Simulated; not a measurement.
# GeHF (triplet): SPW92, PBE, r2SCAN, PBE0, B3LYP, wB97M-V, B2PLYP over vertical spin and charge gaps, cc-pVDZ, part 2 of 3

Gaussian basis; cc-pVDZ, all electrons in the functionals, frozen cores in the correlation of double hybrids and RPA. The steps go on from the part before.

## 18. PBE0, charge 1, quartet

Contents of in.yaml:

```yaml
crystal:
  periodic: [false, false, false]
  atoms:
    - {symbol: Ge, position_ang: [0.000000, -0.039495, 0.349357]}
    - {symbol: F, position_ang: [0.000000, 0.079196, -1.391730]}
    - {symbol: H, position_ang: [0.000000, 1.353574, 1.054945]}
basis:
  gaussian: {orbitals: cc-pVDZ}
total_charge: 1
magnetization: {spin_polarized: true, initial_magnetization: 3}
hamiltonian: {xc: {name: PBE0}}
output: {forces: true, orbitals: {seedname: orbitals}}
```

Launch:

```sh
$ dft run in.yaml --threads 1 --pin off --events-out ev --progress --plain --max-ram 4096MiB --backend cpu
```

Standard output:

```text
Functional definition: PBE0
  name "PBE0"
  cite "Adamo & Barone, J. Chem. Phys. 110, 6158 (1999) doi:10.1063/1.478522"
  cite "Perdew, Burke & Ernzerhof, Phys. Rev. Lett. 77, 3865 (1996) doi:10.1103/PhysRevLett.77.3865"
  parent pbe
  parameter a = 0.25
  parameter kappa = 0.804
  parameter beta = 0.06672455060314922
  exchange = (1 - a)*pbe_x(kappa = kappa, mu = beta*pi^2/3) + a*exact_x
  correlation = pbe_c(beta = beta)
501 factors; integrals over basis functions are off by at most 1.2e-3 eV
mean field evaluation 1: about -59210.8998 eV, gradient 6.0e1 eV
mean field evaluation 2: about -59033.4227 eV, gradient 1.7e2 eV
mean field evaluation 4: about -59224.4011 eV, gradient 1.2e1 eV
mean field evaluation 8: about -59225.1021 eV, gradient 2.9e-1 eV
mean field evaluation 16: about -59225.1319 eV, gradient 1.1e-2 eV
mean field evaluation 32: about -59224.8935 eV, gradient 7.5e-1 eV
mean field -59225.13193044 eV, -2176.4834542074 hartree, gradient 1.0e-5 eV, S^2 3.763232; 3 other end points of the search recorded, 0 dependent functions left out
the calculation of the forces begins
reference -59225.13195213 eV, -2176.4834550046 hartree; 22, 19 occupied and 24, 27 virtual orbitals, 501 factors
Total energy: -59225.13195213 eV, -2176.4834550046 hartree
Atom 0 at     0.000000    -0.039495     0.349357 Å, force     0.000000    -3.270777     2.650963 eV/Å
Atom 1 at     0.000000     0.079196    -1.391730 Å, force    -0.000000     0.899612    -2.981642 eV/Å
Atom 2 at     0.000000     1.353574     1.054945 Å, force     0.000000     2.371165     0.330678 eV/Å
Dipole moment:     0.000000     0.205618     0.390376 e Å
```

It took 2.2 s on 1 thread of AMD EPYC 7R13, shared host.

From the report: ⟨S²⟩ of the determinant 3.763 (pure quartet: 3.75).

From charge 0, triplet: +1327.6 kJ/mol.

## 19. B3LYP, charge 0, triplet

Contents of in.yaml:

```yaml
crystal:
  periodic: [false, false, false]
  atoms:
    - {symbol: Ge, position_ang: [0.000000, -0.039495, 0.349357]}
    - {symbol: F, position_ang: [0.000000, 0.079196, -1.391730]}
    - {symbol: H, position_ang: [0.000000, 1.353574, 1.054945]}
basis:
  gaussian: {orbitals: cc-pVDZ}
magnetization: {spin_polarized: true, initial_magnetization: 2}
hamiltonian: {xc: {name: B3LYP}}
```

Same command.

Standard output, cut to the lines that bear on the results:

```text
Functional definition: B3LYP
  name "B3LYP"
  cite "Stephens, Devlin, Chabalowski & Frisch, J. Phys. Chem. 98, 11623 (1994) doi:10.1021/j100096a001"
  cite "Becke, Phys. Rev. A 38, 3098 (1988) doi:10.1103/PhysRevA.38.3098"
  cite "Lee, Yang & Parr, Phys. Rev. B 37, 785 (1988) doi:10.1103/PhysRevB.37.785"
  cite "Vosko, Wilk & Nusair, Can. J. Phys. 58, 1200 (1980) doi:10.1139/p80-159"
[...]
502 factors; integrals over basis functions are off by at most 1.2e-3 eV
[...]
mean field -59249.82497519 eV, -2177.3909068644 hartree, gradient 5.4e-5 eV, S^2 2.003216; 0 other end points of the search recorded, 0 dependent functions left out
reference -59249.82515516 eV, -2177.3909134782 hartree; 22, 20 occupied and 24, 26 virtual orbitals, 502 factors
Total energy: -59249.82515516 eV, -2177.3909134782 hartree
```

Wall time 1.1 s (1 thread of AMD EPYC 7R13, shared host).

From the report: ⟨S²⟩ of the determinant 2.003 (pure triplet: 2.00).

## 20. B3LYP, charge 0, singlet

in.yaml: that of step 19 with these lines changed.

```diff
@@ -8,3 +8,3 @@
   gaussian: {orbitals: cc-pVDZ}
-magnetization: {spin_polarized: true, initial_magnetization: 2}
+magnetization: {spin_polarized: true, initial_magnetization: 0}
 hamiltonian: {xc: {name: B3LYP}}
```

Same command.

Standard output, cut to the lines that bear on the results:

```text
Functional definition: B3LYP
  name "B3LYP"
  cite "Stephens, Devlin, Chabalowski & Frisch, J. Phys. Chem. 98, 11623 (1994) doi:10.1021/j100096a001"
  cite "Becke, Phys. Rev. A 38, 3098 (1988) doi:10.1103/PhysRevA.38.3098"
  cite "Lee, Yang & Parr, Phys. Rev. B 37, 785 (1988) doi:10.1103/PhysRevB.37.785"
  cite "Vosko, Wilk & Nusair, Can. J. Phys. 58, 1200 (1980) doi:10.1139/p80-159"
[...]
502 factors; integrals over basis functions are off by at most 1.2e-3 eV
[...]
mean field -59251.54545441 eV, -2177.4541333096 hartree, gradient 9.4e-6 eV, S^2 0.000000; 1 other end points of the search recorded, 0 dependent functions left out
reference -59251.54562425 eV, -2177.4541395512 hartree; 21, 21 occupied and 25, 25 virtual orbitals, 502 factors
Total energy: -59251.54562425 eV, -2177.4541395512 hartree
```

Wall time 1.1 s (1 thread of AMD EPYC 7R13, shared host).

From the report: ⟨S²⟩ of the determinant 0.000 (pure singlet: 0.00).

From charge 0, triplet: -166.0 kJ/mol.

## 21. B3LYP, charge 0, quintet

in.yaml: that of step 20 with these lines changed.

```diff
@@ -8,3 +8,3 @@
   gaussian: {orbitals: cc-pVDZ}
-magnetization: {spin_polarized: true, initial_magnetization: 0}
+magnetization: {spin_polarized: true, initial_magnetization: 4}
 hamiltonian: {xc: {name: B3LYP}}
```

The command is unchanged.

Standard output, cut to the lines that bear on the results:

```text
Functional definition: B3LYP
  name "B3LYP"
  cite "Stephens, Devlin, Chabalowski & Frisch, J. Phys. Chem. 98, 11623 (1994) doi:10.1021/j100096a001"
  cite "Becke, Phys. Rev. A 38, 3098 (1988) doi:10.1103/PhysRevA.38.3098"
  cite "Lee, Yang & Parr, Phys. Rev. B 37, 785 (1988) doi:10.1103/PhysRevB.37.785"
  cite "Vosko, Wilk & Nusair, Can. J. Phys. 58, 1200 (1980) doi:10.1139/p80-159"
[...]
502 factors; integrals over basis functions are off by at most 1.2e-3 eV
[...]
mean field -59241.36140653 eV, -2177.0798764529 hartree, gradient 9.4e-6 eV, S^2 6.004698; 3 other end points of the search recorded, 0 dependent functions left out
reference -59241.36158885 eV, -2177.0798831530 hartree; 23, 19 occupied and 23, 27 virtual orbitals, 502 factors
Total energy: -59241.36158885 eV, -2177.0798831530 hartree
```

Run time: 2 s. Hardware: 1 thread of AMD EPYC 7R13, shared host.

From the report: ⟨S²⟩ of the determinant 6.005 (pure quintet: 6.00).

From charge 0, triplet: +816.6 kJ/mol.

## 22. B3LYP, charge 1, doublet

in.yaml: that of step 21 with these lines changed.

```diff
@@ -8,3 +8,4 @@
   gaussian: {orbitals: cc-pVDZ}
-magnetization: {spin_polarized: true, initial_magnetization: 4}
+total_charge: 1
+magnetization: {spin_polarized: true, initial_magnetization: 1}
 hamiltonian: {xc: {name: B3LYP}}
```

Same command.

Standard output, cut to the lines that bear on the results:

```text
Functional definition: B3LYP
  name "B3LYP"
  cite "Stephens, Devlin, Chabalowski & Frisch, J. Phys. Chem. 98, 11623 (1994) doi:10.1021/j100096a001"
  cite "Becke, Phys. Rev. A 38, 3098 (1988) doi:10.1103/PhysRevA.38.3098"
  cite "Lee, Yang & Parr, Phys. Rev. B 37, 785 (1988) doi:10.1103/PhysRevB.37.785"
  cite "Vosko, Wilk & Nusair, Can. J. Phys. 58, 1200 (1980) doi:10.1139/p80-159"
[...]
501 factors; integrals over basis functions are off by at most 1.2e-3 eV
[...]
mean field -59242.09360990 eV, -2177.1067844307 hartree, gradient 5.3e-5 eV, S^2 0.756092; 0 other end points of the search recorded, 0 dependent functions left out
reference -59242.09377065 eV, -2177.1067903379 hartree; 21, 20 occupied and 25, 26 virtual orbitals, 501 factors
Total energy: -59242.09377065 eV, -2177.1067903379 hartree
```

Run time: 1.1 s. Hardware: 1 thread of AMD EPYC 7R13, shared host.

From the report: ⟨S²⟩ of the determinant 0.756 (pure doublet: 0.75).

From charge 0, triplet: +746.0 kJ/mol.

## 23. B3LYP, charge 1, quartet

in.yaml: that of step 22 with these lines changed.

```diff
@@ -9,3 +9,3 @@
 total_charge: 1
-magnetization: {spin_polarized: true, initial_magnetization: 1}
+magnetization: {spin_polarized: true, initial_magnetization: 3}
 hamiltonian: {xc: {name: B3LYP}}
```

Launched as before.

Standard output, cut to the lines that bear on the results:

```text
Functional definition: B3LYP
  name "B3LYP"
  cite "Stephens, Devlin, Chabalowski & Frisch, J. Phys. Chem. 98, 11623 (1994) doi:10.1021/j100096a001"
  cite "Becke, Phys. Rev. A 38, 3098 (1988) doi:10.1103/PhysRevA.38.3098"
  cite "Lee, Yang & Parr, Phys. Rev. B 37, 785 (1988) doi:10.1103/PhysRevB.37.785"
  cite "Vosko, Wilk & Nusair, Can. J. Phys. 58, 1200 (1980) doi:10.1139/p80-159"
[...]
501 factors; integrals over basis functions are off by at most 1.2e-3 eV
[...]
mean field -59236.00367385 eV, -2176.8829834086 hartree, gradient 7.6e-6 eV, S^2 3.760510; 3 other end points of the search recorded, 0 dependent functions left out
reference -59236.00384376 eV, -2176.8829896526 hartree; 22, 19 occupied and 24, 27 virtual orbitals, 501 factors
Total energy: -59236.00384376 eV, -2176.8829896526 hartree
```

Wall time 1.7 s (1 thread of AMD EPYC 7R13, shared host).

From the report: ⟨S²⟩ of the determinant 3.761 (pure quartet: 3.75).

From charge 0, triplet: +1333.6 kJ/mol.

## 24. wB97M-V, charge 0, triplet

in.yaml: that of step 23 with these lines changed.

```diff
@@ -8,4 +8,4 @@
   gaussian: {orbitals: cc-pVDZ}
-total_charge: 1
-magnetization: {spin_polarized: true, initial_magnetization: 3}
-hamiltonian: {xc: {name: B3LYP}}
+magnetization: {spin_polarized: true, initial_magnetization: 2}
+hamiltonian: {xc: {name: wB97M-V}}
+output: {orbitals: {seedname: orbitals}}
```

Same command.

Standard output, cut to the lines that bear on the results:

```text
Functional definition: wB97M-V
  name "wB97M-V"
  cite "Mardirossian & Head-Gordon, J. Chem. Phys. 144, 214110 (2016) doi:10.1063/1.4952647"
  cite "Becke, J. Chem. Phys. 107, 8554 (1997) doi:10.1063/1.475007"
  cite "Vydrov & Van Voorhis, J. Chem. Phys. 133, 244103 (2010) doi:10.1063/1.3521275"
  # Of w^i u^j: cxij and so on, Table III.
[...]
  gx(w, u) = 1 - cx + cx01*u + cx10*w
[...]
502 factors; integrals over basis functions are off by at most 1.2e-3 eV
124 factors; integrals over basis functions are off by at most 4.4e-6 eV
[...]
mean field -59244.69924481 eV, -2177.2025397473 hartree, gradient 1.6e-5 eV, S^2 2.003439; 0 other end points of the search recorded, 0 dependent functions left out
reference -59244.69927294 eV, -2177.2025407809 hartree; 22, 20 occupied and 24, 26 virtual orbitals, 502 factors
Total energy: -59244.69927294 eV, -2177.2025407809 hartree
```

Run time: 4.2 s. Hardware: 1 thread of AMD EPYC 7R13, shared host.

From the report: ⟨S²⟩ of the determinant 2.003 (pure triplet: 2.00).

## 25. wB97M-V, charge 0, singlet

in.yaml: that of step 24 with these lines changed.

```diff
@@ -8,4 +8,4 @@
   gaussian: {orbitals: cc-pVDZ}
-magnetization: {spin_polarized: true, initial_magnetization: 2}
+magnetization: {spin_polarized: true, initial_magnetization: 0}
 hamiltonian: {xc: {name: wB97M-V}}
-output: {orbitals: {seedname: orbitals}}
+output: {forces: true, orbitals: {seedname: orbitals}}
```

Same command.

Standard output, cut to the lines that bear on the results:

```text
Functional definition: wB97M-V
  name "wB97M-V"
  cite "Mardirossian & Head-Gordon, J. Chem. Phys. 144, 214110 (2016) doi:10.1063/1.4952647"
  cite "Becke, J. Chem. Phys. 107, 8554 (1997) doi:10.1063/1.475007"
  cite "Vydrov & Van Voorhis, J. Chem. Phys. 133, 244103 (2010) doi:10.1063/1.3521275"
  # Of w^i u^j: cxij and so on, Table III.
[...]
  gx(w, u) = 1 - cx + cx01*u + cx10*w
[...]
reference -59246.40390421 eV, -2177.2651848248 hartree; 21, 21 occupied and 25, 25 virtual orbitals, 502 factors
Total energy: -59246.40390421 eV, -2177.2651848248 hartree
Atom 0 at     0.000000    -0.039495     0.349357 Å, force    -0.000000    -2.129403     1.173313 eV/Å
Atom 1 at     0.000000     0.079196    -1.391730 Å, force    -0.000000     0.938370    -0.660007 eV/Å
Atom 2 at     0.000000     1.353574     1.054945 Å, force    -0.000000     1.191032    -0.513306 eV/Å
Dipole moment:     0.000000     0.066082     0.308194 e Å
```

Wall time 6 s (1 thread of AMD EPYC 7R13, shared host).

From the report: ⟨S²⟩ of the determinant 0.000 (pure singlet: 0.00).

From charge 0, triplet: -164.5 kJ/mol.

## 26. wB97M-V, charge 0, quintet

in.yaml: that of step 25 with these lines changed.

```diff
@@ -8,4 +8,4 @@
   gaussian: {orbitals: cc-pVDZ}
-magnetization: {spin_polarized: true, initial_magnetization: 0}
+magnetization: {spin_polarized: true, initial_magnetization: 4}
 hamiltonian: {xc: {name: wB97M-V}}
-output: {forces: true, orbitals: {seedname: orbitals}}
+output: {orbitals: {seedname: orbitals}}
```

Same command.

Standard output, cut to the lines that bear on the results:

```text
Functional definition: wB97M-V
  name "wB97M-V"
  cite "Mardirossian & Head-Gordon, J. Chem. Phys. 144, 214110 (2016) doi:10.1063/1.4952647"
  cite "Becke, J. Chem. Phys. 107, 8554 (1997) doi:10.1063/1.475007"
  cite "Vydrov & Van Voorhis, J. Chem. Phys. 133, 244103 (2010) doi:10.1063/1.3521275"
  # Of w^i u^j: cxij and so on, Table III.
[...]
  gx(w, u) = 1 - cx + cx01*u + cx10*w
[...]
502 factors; integrals over basis functions are off by at most 1.2e-3 eV
124 factors; integrals over basis functions are off by at most 4.4e-6 eV
[...]
mean field -59236.05686700 eV, -2176.8849382207 hartree, gradient 1.6e-5 eV, S^2 6.005552; 3 other end points of the search recorded, 0 dependent functions left out
reference -59236.05689519 eV, -2176.8849392568 hartree; 23, 19 occupied and 23, 27 virtual orbitals, 502 factors
Total energy: -59236.05689519 eV, -2176.8849392568 hartree
```

Run time: 8.5 s. Hardware: 1 thread of AMD EPYC 7R13, shared host.

From the report: ⟨S²⟩ of the determinant 6.006 (pure quintet: 6.00).

From charge 0, triplet: +833.9 kJ/mol.

## 27. wB97M-V, charge 1, doublet

in.yaml: that of step 26 with these lines changed.

```diff
@@ -8,3 +8,4 @@
   gaussian: {orbitals: cc-pVDZ}
-magnetization: {spin_polarized: true, initial_magnetization: 4}
+total_charge: 1
+magnetization: {spin_polarized: true, initial_magnetization: 1}
 hamiltonian: {xc: {name: wB97M-V}}
```

Same command.

Standard output, cut to the lines that bear on the results:

```text
Functional definition: wB97M-V
  name "wB97M-V"
  cite "Mardirossian & Head-Gordon, J. Chem. Phys. 144, 214110 (2016) doi:10.1063/1.4952647"
  cite "Becke, J. Chem. Phys. 107, 8554 (1997) doi:10.1063/1.475007"
  cite "Vydrov & Van Voorhis, J. Chem. Phys. 133, 244103 (2010) doi:10.1063/1.3521275"
  # Of w^i u^j: cxij and so on, Table III.
[...]
  gx(w, u) = 1 - cx + cx01*u + cx10*w
[...]
501 factors; integrals over basis functions are off by at most 1.2e-3 eV
124 factors; integrals over basis functions are off by at most 4.4e-6 eV
[...]
mean field -59237.02294994 eV, -2176.9204411138 hartree, gradient 4.0e-5 eV, S^2 0.756240; 0 other end points of the search recorded, 0 dependent functions left out
reference -59237.02297934 eV, -2176.9204421945 hartree; 21, 20 occupied and 25, 26 virtual orbitals, 501 factors
Total energy: -59237.02297934 eV, -2176.9204421945 hartree
```

Wall time 4 s (1 thread of AMD EPYC 7R13, shared host).

From the report: ⟨S²⟩ of the determinant 0.756 (pure doublet: 0.75).

From charge 0, triplet: +740.6 kJ/mol.

## 28. wB97M-V, charge 1, quartet

in.yaml: that of step 27 with these lines changed.

```diff
@@ -9,4 +9,4 @@
 total_charge: 1
-magnetization: {spin_polarized: true, initial_magnetization: 1}
+magnetization: {spin_polarized: true, initial_magnetization: 3}
 hamiltonian: {xc: {name: wB97M-V}}
-output: {orbitals: {seedname: orbitals}}
+output: {forces: true, orbitals: {seedname: orbitals}}
```

The command is unchanged.

Standard output:

```text
Functional definition: wB97M-V
  name "wB97M-V"
  cite "Mardirossian & Head-Gordon, J. Chem. Phys. 144, 214110 (2016) doi:10.1063/1.4952647"
  cite "Becke, J. Chem. Phys. 107, 8554 (1997) doi:10.1063/1.475007"
  cite "Vydrov & Van Voorhis, J. Chem. Phys. 133, 244103 (2010) doi:10.1063/1.3521275"
  # Of w^i u^j: cxij and so on, Table III.
  parameter omega = 0.3/bohr
  parameter cx = 0.15
  parameter cx01 = 1.007
  parameter cx10 = 0.259
  parameter css00 = 0.443
  parameter css04 = -1.437
  parameter css10 = -4.535
  parameter css20 = -3.390
  parameter css43 = 4.278
  parameter cos00 = 1.000
  parameter cos10 = 1.358
  parameter cos20 = 2.924
  parameter cos21 = -8.812
  parameter cos60 = -1.390
  parameter cos61 = 9.142
  parameter b = 6.0
  parameter c = 0.01
  gx(w, u) = 1 - cx + cx01*u + cx10*w
  gss(w, u) = css00 + css04*u^4 + css10*w + css20*w^2 + css43*w^4*u^3
  gos(w, u) = cos00 + cos10*w + (cos20 + cos21*u)*w^2 + (cos60 + cos61*u)*w^6
  exchange = spin_sum(e_x_unif_sr(omega)*gx(b97_w, b97_u_x)) + cx*exact_x_sr(omega) + exact_x_lr(omega)
  correlation = spin_sum(e_c_pw_mod_same_spin*gss(b97_w, b97_u_same))
      + integral(e_c_pw_mod_opposite_spin*gos(b97_w_opposite, b97_u_opposite)) + vv10(b, c)
501 factors; integrals over basis functions are off by at most 1.2e-3 eV
124 factors; integrals over basis functions are off by at most 4.4e-6 eV
mean field evaluation 1: about -59218.7746 eV, gradient 5.5e1 eV
mean field evaluation 2: about -59158.7593 eV, gradient 1.3e2 eV
mean field evaluation 4: about -59230.4919 eV, gradient 4.2e0 eV
mean field evaluation 8: about -59230.7269 eV, gradient 6.6e-1 eV
mean field evaluation 16: about -59230.7915 eV, gradient 9.3e-2 eV
mean field evaluation 32: about -59230.7926 eV, gradient 7.5e-6 eV
mean field -59230.79255350 eV, -2176.6914782679 hartree, gradient 6.6e-6 eV, S^2 3.763864; 3 other end points of the search recorded, 0 dependent functions left out
the calculation of the forces begins
reference -59230.79258164 eV, -2176.6914793021 hartree; 22, 19 occupied and 24, 27 virtual orbitals, 501 factors
Total energy: -59230.79258164 eV, -2176.6914793021 hartree
Atom 0 at     0.000000    -0.039495     0.349357 Å, force     0.000000    -3.167893     3.102009 eV/Å
Atom 1 at     0.000000     0.079196    -1.391730 Å, force    -0.000000     0.950912    -3.319242 eV/Å
Atom 2 at     0.000000     1.353574     1.054945 Å, force    -0.000000     2.216982     0.217232 eV/Å
Dipole moment:     0.000000     0.192842     0.348417 e Å
```

Wall time 9 s (1 thread of AMD EPYC 7R13, shared host).

From the report: ⟨S²⟩ of the determinant 3.764 (pure quartet: 3.75).

From charge 0, triplet: +1341.8 kJ/mol.

## 29. B2PLYP, charge 0, triplet

Contents of in.yaml:

```yaml
crystal:
  periodic: [false, false, false]
  atoms:
    - {symbol: Ge, position_ang: [0.000000, -0.039495, 0.349357]}
    - {symbol: F, position_ang: [0.000000, 0.079196, -1.391730]}
    - {symbol: H, position_ang: [0.000000, 1.353574, 1.054945]}
basis:
  gaussian: {orbitals: cc-pVDZ}
magnetization: {spin_polarized: true, initial_magnetization: 2}
hamiltonian: {xc: {name: B2PLYP}}
correlation: {electrons: outside_noble_gas}
```

Same command.

Standard output, cut to the lines that bear on the results:

```text
Functional definition: B2PLYP
  name "B2PLYP"
  cite "Grimme, J. Chem. Phys. 124, 034108 (2006) doi:10.1063/1.2148954"
  cite "Becke, Phys. Rev. A 38, 3098 (1988) doi:10.1103/PhysRevA.38.3098"
  cite "Lee, Yang & Parr, Phys. Rev. B 37, 785 (1988) doi:10.1103/PhysRevB.37.785"
[...]
502 factors; integrals over basis functions are off by at most 1.2e-3 eV
[...]
mean field -59233.01446580 eV, -2176.7731320390 hartree, gradient 5.4e-6 eV, S^2 2.006110; 0 other end points of the search recorded, 0 dependent functions left out
15 core orbitals not correlated: weight in the atoms' cores, before any rotation towards them, 0.933 or more for the frozen orbitals, at most 0.067 for the correlated occupied ones
reference -59233.01458008 eV, -2176.7731362385 hartree; 7, 5 occupied and 24, 26 virtual orbitals, 502 factors
second order -8.40740190 eV of doubles, -0.00000000 eV of singles
Total energy: -59235.28457859 eV, -2176.8565571452 hartree
```

It took 1.1 s on 1 thread of AMD EPYC 7R13, shared host.

From the report: ⟨S²⟩ of the determinant 2.006 (pure triplet: 2.00).

## 30. B2PLYP, charge 0, singlet

in.yaml: that of step 29 with these lines changed.

```diff
@@ -8,3 +8,3 @@
   gaussian: {orbitals: cc-pVDZ}
-magnetization: {spin_polarized: true, initial_magnetization: 2}
+magnetization: {spin_polarized: true, initial_magnetization: 0}
 hamiltonian: {xc: {name: B2PLYP}}
```

The command is unchanged.

Standard output, cut to the lines that bear on the results:

```text
Functional definition: B2PLYP
  name "B2PLYP"
  cite "Grimme, J. Chem. Phys. 124, 034108 (2006) doi:10.1063/1.2148954"
  cite "Becke, Phys. Rev. A 38, 3098 (1988) doi:10.1103/PhysRevA.38.3098"
  cite "Lee, Yang & Parr, Phys. Rev. B 37, 785 (1988) doi:10.1103/PhysRevB.37.785"
[...]
502 factors; integrals over basis functions are off by at most 1.2e-3 eV
[...]
mean field -59234.51354910 eV, -2176.8282223341 hartree, gradient 2.2e-6 eV, S^2 0.000000; 2 other end points of the search recorded, 0 dependent functions left out
15 core orbitals not correlated: weight in the atoms' cores, before any rotation towards them, 0.940 or more for the frozen orbitals, at most 0.069 for the correlated occupied ones
reference -59234.51365677 eV, -2176.8282262908 hartree; 6, 6 occupied and 25, 25 virtual orbitals, 502 factors
second order -8.96784351 eV of doubles, -0.00000000 eV of singles
Total energy: -59236.93497452 eV, -2176.9172080768 hartree
```

It took 1.7 s on 1 thread of AMD EPYC 7R13, shared host.

From the report: ⟨S²⟩ of the determinant 0.000 (pure singlet: 0.00).

From charge 0, triplet: -159.2 kJ/mol.

(Part 2 of 3 ends here.)
